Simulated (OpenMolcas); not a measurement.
# Ir³⁺ among point charges: CASSCF and CASPT2 levels and susceptibility

Aim: the splitting of the states of Ir³⁺ in the field of 6 point charges, its lowest levels with spin-orbit coupling and its magnetic susceptibility.

The numbers are computed with OpenMolcas 26.06 (state-averaged CASSCF and CASPT2, spin-orbit coupling by RASSI with atomic mean-field integrals), except any that are marked as measured or tabulated.

## (1) The system

| Item | Value |
| --- | --- |
| Species | Ir³⁺ (iridium, Z = 77, 74 electrons) |
| Basis | ANO-RCC-VDZP [7s6p4d2f], 59 functions |
| Scalar Hamiltonian | DKH2, point nucleus |
| Inactive shells | 1s 2s 2p 3s 3p 3d 4s 4p 4d 4f 5s 5p |
| Active space | 6 electrons in 5 orbitals (5d) |
| Some configurations of this space | 5d6 |
| Orbitals | optimised for each spin and parity, averaged over all roots |

The outer shells:

5d6
```
5d [↑↓][↑ ][↑ ][↑ ][↑ ]
```

The ion sits among 6 point charges of -1.7 e arranged as an octahedron (Oh), 1.84 Å from the ion.

The work runs as a chain of OpenMolcas steps in one folder; each step below is one input file. Labels, J, g values, rates, χT and fits are worked out afterwards by a script from the matrices that RASSI stores. The input lists half of the charges; inversion (Group=XYZ) makes the rest.

## (2) One- and two-electron integrals

Contents of a.inp:

```
&GATEWAY
Coord
1

Ir 0.0 0.0 0.0
Basis=ANO-RCC-VDZP
Group=XYZ
NoMove
AngMom=0.0 0.0 0.0
AMFI
XField
3 Angstrom 0
1.840000 0.000000 0.000000 -1.700000
0.000000 1.840000 0.000000 -1.700000
0.000000 0.000000 1.840000 -1.700000
&SEWARD
```

Run with:

```
$ OMP_NUM_THREADS=1 MOLCAS_MEM=1689 MOLCAS_PROJECT=a pymolcas a.inp > a.log
```

What it wrote:

```text
Basis set label: IR.ANO-RCC...7S6P4D2F.

      Electronic valence basis set:
      ------------------
      Associated Effective Charge  77.000000 au
      Associated Actual Charge     77.000000 au
      Nuclear Model: Point charge

      Shell  nPrim  nBasis  Cartesian Spherical Contaminant
         s      24       7        X
         p      21       6        X
         d      15       4                 X
         f      11       2                 X
                  Relativistic Douglas-Kroll-Hess integrals:
                    - DKH order of Hamiltonian: 2
                    - DKH order of Properties : 0
                  Atomic mean-field integrals
```

## (3) CASSCF: quintets of even parity, 5 roots

Contents of a.inp:

```
&RASSCF
FileOrb=start.orb
Symmetry=1
Spin=5
nActEl=6 0 0
Inactive=15 19
Ras2=5 0
CIRoot=5 5 1
SDav=5
CIMx=300
Iter=120 100
PrWF=0.3
OrbListing=Nothing
MaxOrb=0
>>> COPY $Project.JobIph JOB001
```

start.orb holds the contracted functions of the basis, ordered by shell, or the orbitals of the step before.

What it wrote, cut to the lines that bear on the results:

```text
[...]
      Number of active orbitals                  5
[...]
      Spin quantum number                      2.0
[...]
      Active orbitals                            5   0
[...]
      Number of CSFs                             5
      Number of root(s) required                 5
[...]
      Convergence after  9 iterations
[...]
      Natural orbitals and occupation numbers for root  1
      sym 1:   1.000000   2.000000   1.000000   1.000000   1.000000
      Natural orbitals and occupation numbers for root  2
      sym 1:   1.000000   1.000000   1.000000   2.000000   1.000000
      Natural orbitals and occupation numbers for root  3
      sym 1:   2.000000   1.000000   1.000000   1.000000   1.000000
::    RASSCF root number  1 Total energy: -17817.63471744
::    RASSCF root number  2 Total energy: -17817.63471744
::    RASSCF root number  3 Total energy: -17817.63471744
::    RASSCF root number  4 Total energy: -17817.55813084
::    RASSCF root number  5 Total energy: -17817.55813084
```

## (4) CASSCF: triplets of even parity, 45 roots

Contents of a.inp:

```
&RASSCF
FileOrb=start.orb
Symmetry=1
Spin=3
nActEl=6 0 0
Inactive=15 19
Ras2=5 0
CIRoot=45 45 1
SDav=45
CIMx=300
Iter=120 100
PrWF=0.3
OrbListing=Nothing
MaxOrb=0
>>> COPY $Project.JobIph JOB002
```

Run with:

```
$ OMP_NUM_THREADS=1 MOLCAS_MEM=1689 MOLCAS_PROJECT=a pymolcas a.inp > a.log
```

What it wrote, cut to the lines that bear on the results:

```text
[...]
      Number of active orbitals                  5
[...]
      Spin quantum number                      1.0
[...]
      Active orbitals                            5   0
[...]
      Number of CSFs                            45
      Number of root(s) required                45
[...]
      Convergence after  7 iterations
[...]
      Natural orbitals and occupation numbers for root  1
      sym 1:   1.964135   1.875928   0.123042   1.109887   0.927009
      Natural orbitals and occupation numbers for root  2
      sym 1:   1.132918   1.964211   0.902450   1.852945   0.147477
      Natural orbitals and occupation numbers for root  3
      sym 1:   1.817440   1.168304   0.184516   1.964606   0.865135
::    RASSCF root number  1 Total energy: -17817.61068431
::    RASSCF root number  2 Total energy: -17817.61068431
::    RASSCF root number  3 Total energy: -17817.61068431
[...]
::    RASSCF root number 27 Total energy: -17817.46716193
::    RASSCF root number 28 Total energy: -17817.46716193
::    RASSCF root number 29 Total energy: -17817.46716193
::    RASSCF root number 30 Total energy: -17817.46437945
```

## (5) Reference wave functions, singlets of even parity, 50 roots

Contents of a.inp:

```
&RASSCF
FileOrb=start.orb
Symmetry=1
Spin=1
nActEl=6 0 0
Inactive=15 19
Ras2=5 0
CIRoot=50 50 1
SDav=50
CIMx=300
Iter=120 100
PrWF=0.3
OrbListing=Nothing
MaxOrb=0
>>> COPY $Project.JobIph JOB003
```

What it wrote, cut to the lines that bear on the results:

```text
[...]
      Number of active orbitals                  5
[...]
      Spin quantum number                      0.0
[...]
      Active orbitals                            5   0
[...]
      Number of CSFs                            50
      Number of root(s) required                50
[...]
      Convergence after  6 iterations
[...]
      Natural orbitals and occupation numbers for root  1
      sym 1:   1.974607   1.974607   0.038089   1.974607   0.038089
      Natural orbitals and occupation numbers for root  2
      sym 1:   1.977812   1.981958   0.036251   1.007012   0.996966
      Natural orbitals and occupation numbers for root  3
      sym 1:   1.981956   1.027905   0.056793   1.957035   0.976312
::    RASSCF root number  1 Total energy: -17817.63271590
::    RASSCF root number  2 Total energy: -17817.57569347
::    RASSCF root number  3 Total energy: -17817.57569347
[...]
::    RASSCF root number 27 Total energy: -17817.42310171
::    RASSCF root number 28 Total energy: -17817.42231876
::    RASSCF root number 29 Total energy: -17817.41689451
::    RASSCF root number 30 Total energy: -17817.40917930
```

## (6) RASSI: spin-orbit coupling between the states

Contents of a.inp:

```
&RASSI
NrOfJobIphs=3 5 45 50
1 2 3 4 5
1 2 3 4 5 6 7 8 9 10 11 12 13 14 15 16 17 18 19 20 21 22 23 24 25 26 27
28 29 30 31 32 33 34 35 36 37 38 39 40 41 42 43 44 45
1 2 3 4 5 6 7 8 9 10 11 12 13 14 15 16 17 18 19 20 21 22 23 24 25 26 27
28 29 30 31 32 33 34 35 36 37 38 39 40 41 42 43 44 45 46 47 48 49 50
IphNames
JOB001
JOB002
JOB003
EJob
SpinOrbit
DIPRint=1.0
SOCoupling=1000.0
Subsets=2
Property=9
'ANGMOM' 1 'ANGMOM' 2 'ANGMOM' 3 'MLTPL  1' 1 'MLTPL  1' 2 'MLTPL  1' 3
'AMFI' 1 'AMFI' 2 'AMFI' 3
SOProperty=3
'ANGMOM' 1 'ANGMOM' 2 'ANGMOM' 3
```

What it wrote, cut to the lines that bear on the results:

```text
SPIN-FREE ENERGIES:
  (Shifted by EMIN (a.u.) =     -17817.6347174401)
 SF State       Relative EMIN(au)   Rel lowest level(eV)    D:o, cm**(-1)      L_eff
     1             0.0000000000        0.0000000000              0.0000         2.0
     2             0.0000000000        0.0000000000              0.0000         2.0
     3             0.0000000000        0.0000000000              0.0000         2.0
    51             0.0020015413        0.0544647139            439.2875         4.6
     6             0.0240331283        0.6539747381           5274.6620         3.8
     7             0.0240331283        0.6539747381           5274.6620         3.8
     8             0.0240331283        0.6539747381           5274.6620         3.8
     9             0.0448279885        1.2198317093           9838.6062         4.0
    10             0.0448279885        1.2198317093           9838.6062         4.0
    11             0.0448279885        1.2198317093           9838.6062         4.0
[...]
Eigenvalues of complex Hamiltonian:
   -----------------------------------
  (Shifted by EMIN (a.u.) =     -17817.6347174401)
 SO State       Relative EMIN(au)   Rel lowest level(eV)    D:o, cm**(-1)     J-value
     1            -0.0468976585        0.0000000000              0.0000         3.1
     2            -0.0328204065        0.3830615405           3089.5997         2.9
     3            -0.0328204065        0.3830615402           3089.5997         3.1
     4            -0.0292618740        0.4798941439           3870.6073         1.9
     5            -0.0292618740        0.4798941435           3870.6073         3.4
     6            -0.0292618740        0.4798941436           3870.6073         3.4
     7            -0.0284208601        0.5027792964           4055.1885         2.9
     8            -0.0284208601        0.5027792963           4055.1885         3.2
     9            -0.0284208601        0.5027792965           4055.1885         2.9
    10            -0.0164021915        0.8298239316           6692.9814         2.3
    11            -0.0164021915        0.8298239317           6692.9814         2.5
[...]
```

These steps took 22 s in all on 1 thread, shared host.

Spin-free states, with their symmetry labels:

| state | degeneracy | E (cm-1) | free-ion L (%) |
| --- | --- | --- | --- |
| 5T2 | 3 | 0 | D (100) |
| 1A1 | 1 | 439 | G (53) |
| 3T1 | 3 | 5275 | H (46) |
| 3T2 | 3 | 9839 | G (34) |
| 1T1 | 3 | 12954 | I (59) |
| 5E | 2 | 16809 | D (100) |
| 3T1 | 3 | 18448 | H (69) |
| 3T2 | 3 | 19803 | G (50) |
| 3E | 2 | 21111 | G (50) |
| 1T2 | 3 | 21968 | I (57) |
| 3T1 | 3 | 22196 | G (45) |
| 3T2 | 3 | 26143 | D (51) |
| 1E | 2 | 27902 | G (73) |
| 1T2 | 3 | 28216 | I (45) |
| 1A1 | 1 | 28693 | I (51) |
| 3A2 | 1 | 29882 | F (100) |
| 1T1 | 3 | 33057 | G (49) |
| 1A2 | 1 | 33954 | I (63) |
| 3T1 | 3 | 34260 | H (55) |
| 3E | 2 | 35050 | H (64) |
| 1T2 | 3 | 35718 | F (34) |
| 3T2 | 3 | 36774 | F (41) |
| 3A1 | 1 | 37385 | G (100) |
| 3T1 | 3 | 40452 | F (38) |

With spin-orbit coupling:

| E (cm-1) | Degeneracy | Label | 2S+1 |
| --- | --- | --- | --- |
| 0.0 | 1 | A1 | 3 |
| 3090 | 2 | E | 5 |
| 3871 | 3 | T1 | 5 |
| 4055 | 3 | T2 | 5 |
| 6693 | 3 | T2 | 5 |
| 8505 | 3 | T1 | 5 |
| 9668 | 1 | A1 | 5 |
| 13379 | 2 | E | 3 |
| 14267 | 3 | T1 | 3 |
| 15656 | 3 | T2 | 3 |
| 17705 | 2 | E | 3 |
| 19086 | 3 | T1 | 3 |
| 19605 | 3 | T2 | 3 |
| 20079 | 1 | A2 | 3 |
| 21189 | 3 | T1 | 3 |
| 21746 | 2 | E | 3 |
| 21965 | 1 | A1 | 3 |
| 22626 | 3 | T2 | 3 |
| 23349 | 1 | A1 | 3 |
| 23747 | 1 | A2 | 5 |
| 23881 | 3 | T1 | 5 |
| 25458 | 3 | T2 | 3 |
| 25500 | 2 | E | 3 |
| 26670 | 3 | T1 | 3 |

The table of states holds 24 of 43 computed; the rest, higher up, is left out.

Powder χT (cm³ K/mol): 0.00 at 2 K, 0.00 at 5 K, 0.01 at 10 K, 0.02 at 20 K, 0.04 at 50 K, 0.08 at 100 K, 0.12 at 150 K, 0.16 at 200 K, 0.20 at 250 K, 0.25 at 300 K.

## (7) CASPT2: IPEA 0.25, imaginary shift 0.1 (closed shells correlated: 5s 5p)

Contents of a.inp:

```
>>> COPY JOB001 $Project.JobIph
&CASPT2
Multistate=5 1 2 3 4 5
NoMult
Frozen=14 16
IPEA=0.25
Imaginary=0.1
MaxIter=60
WThr=0.0 0.3 0.05
PrWF=0.5
NoMix
>>> COPY JOB002 $Project.JobIph
&CASPT2
Multistate=45 1 2 3 4 5 6 7 8 9 10 11 12 13 14 15 16 17 18 19 20 21 22
23 24 25 26 27 28 29 30 31 32 33 34 35 36 37 38 39 40 41 42 43 44 45
NoMult
Frozen=14 16
IPEA=0.25
Imaginary=0.1
MaxIter=60
WThr=0.0 0.3 0.05
PrWF=0.5
NoMix
>>> COPY JOB003 $Project.JobIph
&CASPT2
Multistate=50 1 2 3 4 5 6 7 8 9 10 11 12 13 14 15 16 17 18 19 20 21 22
23 24 25 26 27 28 29 30 31 32 33 34 35 36 37 38 39 40 41 42 43 44 45 46
47 48 49 50
NoMult
Frozen=14 16
IPEA=0.25
Imaginary=0.1
MaxIter=60
WThr=0.0 0.3 0.05
PrWF=0.5
NoMix
```

Run with:

```
$ OMP_NUM_THREADS=1 MOLCAS_MEM=1689 MOLCAS_PROJECT=a pymolcas a.inp > a.log
```

What it wrote, cut to the lines that bear on the results:

```text
[...]
      Active orbitals                            5   0
[...]
      E2 (Variational):          -0.2191850793
      Total energy:          -17817.8539025194
[...]
::    CASPT2 Root  1     Total energy: -17817.85390252
::    CASPT2 Root  2     Total energy: -17817.85392617
[...]
::    CASPT2 Root 27     Total energy: -17817.65174823
::    CASPT2 Root 28     Total energy: -17817.65247590
::    CASPT2 Root 29     Total energy: -17817.64911209
::    CASPT2 Root 30     Total energy: -17817.64136330
```

This run took 7.3 s in all on 1 thread, shared host.

SS-CASPT2: lowest energy less the reference's lowest, -0.2296 hartree; reference weights 0.932 to 0.953.

Spin-free states, with their symmetry labels:

| state | degeneracy | E (cm-1) | free-ion L (%) |
| --- | --- | --- | --- |
| 1A1 | 1 | 0 | G (53) |
| 5T2 | 3 | 2291 | D (100) |
| 3T1 | 3 | 5694 | H (46) |
| 3T2 | 3 | 10038 | G (34) |
| 1T1 | 3 | 13288 | I (59) |
| 3T1 | 3 | 19859 | H (69) |
| 5E | 2 | 20245 | D (100) |
| 3T2 | 3 | 20904 | G (50) |
| 1T2 | 3 | 21332 | I (57) |
| 3E | 2 | 21784 | G (50) |
| 3T1 | 3 | 22527 | G (45) |
| 3T2 | 3 | 25773 | D (51) |
| 1T2 | 3 | 28013 | I (45) |
| 1E | 2 | 28121 | G (73) |
| 1A1 | 1 | 28328 | I (51) |
| 3A2 | 1 | 30197 | F (100) |
| 1T1 | 3 | 32892 | G (49) |
| 1A2 | 1 | 34143 | I (63) |
| 1T2 | 3 | 34892 | F (34) |
| 3T1 | 3 | 36136 | H (55) |
| 3E | 2 | 37316 | H (64) |
| 3T2 | 3 | 37831 | F (41) |
| 3A1 | 1 | 38950 | G (100) |
| 1E | 2 | 40091 | D (51) |

With spin-orbit coupling:

| E (cm-1) | Degeneracy | Label | 2S+1 |
| --- | --- | --- | --- |
| 0 | 1 | A1 | 1 |
| 4160 | 2 | E | 5 |
| 5050 | 3 | T1 | 5 |
| 5460 | 3 | T2 | 5 |
| 7790 | 3 | T2 | 5 |
| 10040 | 3 | T1 | 5 |
| 10710 | 1 | A1 | 5 |
| 14000 | 2 | E | 3 |
| 14670 | 3 | T1 | 3 |
| 16600 | 3 | T2 | 5 |
| 17900 | 2 | E | 3 |
| 19500 | 3 | T2 | 3 |
| 19550 | 3 | T1 | 3 |
| 19940 | 1 | A2 | 3 |
| 21430 | 3 | T1 | 3 |
| 22240 | 1 | A1 | 3 |
| 22550 | 2 | E | 3 |
| 23460 | 3 | T2 | 3 |
| 24630 | 1 | A1 | 5 |
| 25500 | 3 | T1 | 5 |
| 25670 | 1 | A2 | 5 |
| 26210 | 3 | T2 | 3 |
| 26260 | 2 | E | 3 |
| 27300 | 3 | T2 | 3 |

Powder χT (cm³ K/mol): 0.00 at 2 K, 0.00 at 5 K, 0.01 at 10 K, 0.01 at 20 K, 0.03 at 50 K, 0.06 at 100 K, 0.09 at 150 K, 0.12 at 200 K, 0.15 at 250 K, 0.18 at 300 K.

## (8) The methods side by side

A. CASSCF
B. SS-CASPT2, IPEA 0.25, imaginary shift 0.1 (closed shells correlated: 5s 5p)

| method | ground state | first state of that spin (cm-1) | first gap with spin-orbit (cm-1) | χT at 300 K |
| --- | --- | --- | --- | --- |
| A | 5T2 | 5E 16810 | 3089.6 | 0.25 |
| B | 1A1 | 1T1 13290 | 4156.6 | 0.18 |

## (9) Outcome

| quantity | value |
| --- | --- |
| method | SS-CASPT2, IPEA 0.25, imaginary shift 0.1 (closed shells correlated: 5s 5p) |
| spin-free ground state | 1A1, 1-fold in its orbital part |
| first state of the same spin within the active space | 1T1 at 13300 cm⁻¹ |
| lowest level | 1-fold A1 |
| next level | 4156.6 cm⁻¹ |
| χT at 300 K | 0.18 cm³ K/mol |
| effective moment at 300 K | 1.21 μB |

Cost by method:

| method | time of its own steps | time with the reference |
| --- | --- | --- |
| A. CASSCF | 22 s | 22 s |
| B. SS-CASPT2, IPEA 0.25, imaginary shift 0.1, +5s 5p | 7.3 s | 29 s |

Times are of one thread on a shared host.

**Reading.** The spin-free ground state (1A1) comes to 53 % from free-ion G terms and has less than the highest spin computed. CASPT2 does not keep the components of a term degenerate, and the means are used. The field of point charges can differ much from that of real complexes. With metal d orbitals alone active, the gaps between spin states are rough; where two lie within a few thousand cm-1, their order is open. Point charges carry no covalency, so the field is a model and not that of real ligands.
